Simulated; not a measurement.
# MgRh: response to a displaced atom

MgRh is deformed so: atom 1 (Mg) moved by (0.029, 0.029, 0.029) Å. What stress and forces result, by LAPW, PAW and all-electron datasets made for the crystal?

Computed with an electronic-structure code (DFT PBE, scalar-relativistic, unless a step's input says otherwise).

1 further run of the same task is left out (it didn't finish). Runs told in other sessions of the task aren't counted.

## 1. The starting structure

The structure is cubic, space group Pm-3m (No. 221). The conventional cell has a = 3.099 Å, b = 3.099 Å, c = 3.099 Å, α = 90.00°, β = 90.00°, γ = 90.00°. Around Mg (site symmetry m-3m) lie 8 Rh at 2.68 Å. Rh (site symmetry m-3m) has 8 Mg at 2.68 Å in its first shell of neighbours.

As a file:

```xyz
2
Lattice="3.0992 0.0000 0.0000 0.0000 3.0992 0.0000 0.0000 0.0000 3.0992" Properties=species:S:1:pos:R:3 pbc="T T T"
Mg    0.0000    0.0000    0.0000
Rh    1.5496    1.5496    1.5496
```

Atoms are numbered in the order of the input: Mg1, Rh2.

## 2. After the deformation

Space group Pm-3m before, R3m after.

## 3. Full-potential LAPW

input.yaml

```yaml
crystal:
  lattice:
    - [3.0992, 0.0, 0.0]
    - [0.0, 3.0992, 0.0]
    - [0.0, 0.0, 3.0992]
  atoms:
    - { symbol: Mg, position: [0.0093146618, 0.0093146618, 0.0093146618] }
    - { symbol: Rh, position: [0.5, 0.5, 0.5] }
kpoints:
  mp_grid: { grid: [13, 13, 13] }
scf:
  occupations: { method: fermi_dirac, width: 0.05 }
hamiltonian:
  xc: pbe
  pseudopotentials: { kind: all_electron, lapw: { basis_error: 0.00025 } }
output:
  forces: true
  stress: true
  eigenvalues: true
```

Started as:

```console
$ dft run input.yaml --threads 1 --pin off --max-ram 2048MiB --backend cpu --events-out ev --progress --plain --runs-dir out
```

Output, shortened:

```text
LAPW: plane waves up to 8.533 Å⁻¹, error target 2.5e-4 eV per atom; small_component_spin mean_spin; Mg in spheres of 1.203 Å, 10 of its electrons in bands, Dirac shells []; Rh in spheres of 1.431 Å, 27 of its electrons in bands, Dirac shells []
[...]
Pseudopotentials: kind: all_electron
Pseudopotential: Mg, LAPW, valence charge 10, Koelling and Harmon's equation, gaussian nucleus
Pseudopotential: Rh, LAPW, valence charge 27, Koelling and Harmon's equation, gaussian nucleus
Functional definition: PBE
[...]
Crystal: 2 atoms, lattice volume = 29.768 Å³
Basis set: ecut = 277.4185751737404 eV, 305 PW (Γ), exchange–correlation at level 2
Bands: 23, of which v1, the nominal top of the filled ones, is band 19 counted from 1 (18 counted from 0)
Symmetry: 6 space group operations
Space group: R3m (ITA 160), of the structure as read, at distance tolerance 3.1e-5 Å
k-points: 231 of 2197 (time reversal used)
[...]
SCF iter   1: F=—  HF=-135639.781095 eV  |F-HF|=—  |Δ(HF+E_count)|=         —  Δρ=2.03e-2  dr2=7.07e-2  ethr=1.89e-4  ⟨swp⟩=3.0  Hψ=36215  notcnv=0
[...]
the basis was enlarged: its passes take 1.7 MiB over the memory plan, 1 of 1 planned eigensolver slots
[...]
SCF iter   7: F=-135639.548814 eV  HF=-135639.548814 eV  |F-HF|=4.13e-8  |Δ(HF+E_count)|=   5.46e-7  Δρ=6.86e-6  dr2=1.66e-8  ethr=3.00e-9  ⟨swp⟩=2.6  Hψ=15101  notcnv=0
[...]
SCF converged after 7 iterations
Free energy (F): -135639.548814 eV
[...]
E sigma→0 (E₀):  -135639.543760 eV
Entropy (-TS):   -0.010108 eV (-5.054 meV/atom)
Fermi energy:    14.726538 eV
[...]
--- Forces (eV/Å), atoms counted from 1 ---
  atom   1  Mg    -0.16681154    -0.16681154    -0.16681154
  atom   2  Rh     0.16680346     0.16680346     0.16680346
[...]
--- Stress (GPa, compression-positive) ---
        2.801176       0.076854       0.076854
        0.076854       2.801176       0.076854
        0.076854       0.076854       2.801176
  P = ⅓ Tr σ = 2.8012 GPa (28.012 kbar)
--- Band table (eV; the first three rows and the last of 231) ---
  k-point 0: bands = ["-280.6307", "-280.6307", "-280.5864", "-280.5863", "-280.5863", "-62.5258", "-59.2983", "-30.4154", "-30.4147", "-30.4147", "-26.0469", "-26.0465", "-26.0465", "7.7540", "11.8443", "11.8443", "14.5293", "14.5324", "14.5324", "23.0546", "23.0546", "23.0655", "26.1887"]
[...]
```

Run time: 35 s. Hardware: 1 thread of Intel Xeon 6975P-C (Granite Rapids), shared host; peak memory 0.68 GiB.

This run gives: pressure 2.80 GPa; no gap; largest force 0.289 eV/Å.

## 4. PAW with frozen cores

input.yaml, as its differences from that of step 3:

```diff
@@ -14,3 +14,3 @@
   xc: pbe
-  pseudopotentials: { kind: all_electron, lapw: { basis_error: 0.00025 } }
+  pseudopotentials: { kind: paw }
 output:
@@ -19 +19,2 @@
   eigenvalues: true
+  efg: { contact_densities: true }
```

Started as:

```console
$ dft run input.yaml --threads 1 --pin off --max-ram 2048MiB --backend cpu --events-out ev --progress --plain --runs-dir out
```

Output, shortened:

```text
Rh: output.efg is read without spin–orbit coupling, which moves field gradients at and beside such atoms by some per cent and up to a factor of two; PAW files take it under magnetization.noncollinear and magnetization.spin_orbit
[...]
Pseudopotentials: kind: paw
Pseudopotential: Mg, paw, valence charge 10, recommended cutoff 420 eV (normal)
Pseudopotential: Rh, paw, valence charge 17, recommended cutoff 420 eV (normal)
Functional definition: PBE
[...]
Crystal: 2 atoms, lattice volume = 29.768 Å³
Basis set: ecut = 420 eV, 587 PW (Γ), exchange–correlation on 48×48×48 points (8 copies of the dense FFT grid, shifted against one another)
Bands: 18, of which v1, the nominal top of the filled ones, is band 14 counted from 1 (13 counted from 0)
Symmetry: 6 space group operations
Space group: R3m (ITA 160), of the structure as read, at distance tolerance 3.1e-5 Å
[...]
  atom   1  Mg    -0.16650901    -0.16650901    -0.16650901
  atom   2  Rh     0.16654009     0.16654009     0.16654009
[...]
--- Stress (GPa, compression-positive) ---
        2.832292       0.076665       0.076665
        0.076665       2.832292       0.076665
        0.076665       0.076665       2.832292
  P = ⅓ Tr σ = 2.8323 GPa (28.323 kbar)
--- PAW observables at the nuclei: V_zz in 10²¹ V/m², potentials from the cell's mean, atoms counted from 1 ---
  atom   1  Mg V_zz =    +0.001788   η = 0.0000   by run symmetry: allowed
            electrostatic potential = -1110.149511 V   contact ρ = 7800.672529 e/Å³
  atom   2  Rh V_zz =    +0.019499   η = 0.0000   by run symmetry: allowed
            electrostatic potential = -7021.237283 V   contact ρ = 789868.240952 e/Å³
--- Band table (eV; the first three rows and the last of 231) ---
  k-point 0: bands = ["-63.3301", "-60.0960", "-31.2244", "-31.2236", "-31.2236", "-26.8404", "-26.8400", "-26.8400", "6.9412", "11.0346", "11.0346", "13.7194", "13.7224", "13.7224", "22.2504", "22.2504", "22.2613", "25.3739"]
[...]
```

Wall time 4.8 s (1 thread of Intel Xeon 6975P-C (Granite Rapids), shared host); peak memory 0.5 GiB.

Read from it: pressure 2.83 GPa; no gap; largest force 0.288 eV/Å.

## 5. All-electron PAW on datasets made for the crystal

input.yaml, as its differences from that of step 4:

```diff
@@ -14,3 +14,3 @@
   xc: pbe
-  pseudopotentials: { kind: paw }
+  pseudopotentials: { kind: all_electron, datasets: crystal }
 output:
```

Started as:

```console
$ dft run input.yaml --threads 1 --pin off --max-ram 2048MiB --backend cpu --events-out ev --progress --plain --runs-dir out
```

Output, shortened:

```text
[...]
Rh: output.efg is read without spin–orbit coupling, which moves field gradients at and beside such atoms by some per cent and up to a factor of two; PAW files take it under magnetization.noncollinear and magnetization.spin_orbit
[...]
Pseudopotentials: kind: all_electron
Pseudopotential: Mg, paw, valence charge 10, recommended cutoff 260 eV (normal), Koelling and Harmon's equation, gaussian nucleus
Pseudopotential: Rh, paw, valence charge 17, recommended cutoff 260 eV (normal), Koelling and Harmon's equation, gaussian nucleus
Functional definition: PBE
[...]
Crystal: 2 atoms, lattice volume = 29.768 Å³
Basis set: ecut = 260 eV, 257 PW (Γ), exchange–correlation on 36×36×36 points (8 copies of the dense FFT grid, shifted against one another)
Bands: 18, of which v1, the nominal top of the filled ones, is band 14 counted from 1 (13 counted from 0)
Symmetry: 6 space group operations
[...]
  atom   1  Mg    -0.16681409    -0.16681409    -0.16681409
  atom   2  Rh     0.16680761     0.16680761     0.16680761
[...]
--- Stress (GPa, compression-positive) ---
        2.801004       0.076856       0.076856
        0.076856       2.801004       0.076856
        0.076856       0.076856       2.801004
  P = ⅓ Tr σ = 2.8010 GPa (28.010 kbar)
--- PAW observables at the nuclei: V_zz in 10²¹ V/m², potentials from the cell's mean, atoms counted from 1 ---
  atom   1  Mg V_zz =    -0.000550   η = 0.0000   by run symmetry: allowed
            electrostatic potential = -1110.069513 V   contact ρ = 7805.029903 e/Å³
  atom   2  Rh V_zz =    +0.019564   η = 0.0000   by run symmetry: allowed
            electrostatic potential = -7021.285313 V   contact ρ = 789897.645696 e/Å³
--- Band table (eV; the first three rows and the last of 231) ---
  k-point 0: bands = ["-62.5254", "-59.2982", "-30.4151", "-30.4143", "-30.4143", "-26.0467", "-26.0464", "-26.0464", "7.7540", "11.8445", "11.8445", "14.5296", "14.5326", "14.5326", "23.0546", "23.0546"]
[...]
```

Run time: 25 s. Hardware: 1 thread of Intel Xeon 6975P-C (Granite Rapids), shared host; peak memory 0.79 GiB.

In short: pressure 2.80 GPa; no gap; largest force 0.289 eV/Å.

## 6. Stress and forces compared

Stress (GPa, compression positive):

| method | xx | yy | zz | yz | xz | xy |
| --- | --- | --- | --- | --- | --- | --- |
| LAPW | 2.80 | 2.80 | 2.80 | 0.08 | 0.08 | 0.08 |
| PAW | 2.83 | 2.83 | 2.83 | 0.08 | 0.08 | 0.08 |
| crystal datasets | 2.80 | 2.80 | 2.80 | 0.08 | 0.08 | 0.08 |

Forces (eV/Å):

| atom | LAPW x | LAPW y | LAPW z | PAW x | PAW y | PAW z | crystal datasets x | crystal datasets y | crystal datasets z |
| --- | --- | --- | --- | --- | --- | --- | --- | --- | --- |
| Mg1 | -0.167 | -0.167 | -0.167 | -0.167 | -0.167 | -0.167 | -0.167 | -0.167 | -0.167 |
| Rh2 | 0.167 | 0.167 | 0.167 | 0.167 | 0.167 | 0.167 | 0.167 | 0.167 | 0.167 |

| method | pressure (GPa) | largest force (eV/Å) | Vzz Rh2 (10²¹ V/m²) | SCF cycles, by the record's count | time |
| --- | --- | --- | --- | --- | --- |
| LAPW | 2.80 | 0.289 | – | 7 | 35 s |
| PAW | 2.83 | 0.288 | 0.02 | 6 | 4.8 s |
| crystal datasets | 2.80 | 0.289 | 0.02 | 12 | 25 s |

## 7. Results

```
                                 quantity                                           value
                                 pressure  LAPW 2.80, PAW 2.83, crystal datasets 2.80 GPa
largest shear or deviatoric stress (LAPW)                                        0.08 GPa
              force on Mg1 along the move                                     -0.289 eV/Å
```

In words: Mg1 feels a force against its move, a stiffness of 5.78 eV/Å² with all periodic images moving together. No run of the undeformed cell stands beside it, so pressure and stress hold what the given cell had before the change, as far as its symmetry allows. PAW: stress within 0.04 GPa of LAPW, forces within 1 meV/Å. Crystal datasets: stress within 0.01 GPa of LAPW, forces within 1 meV/Å.
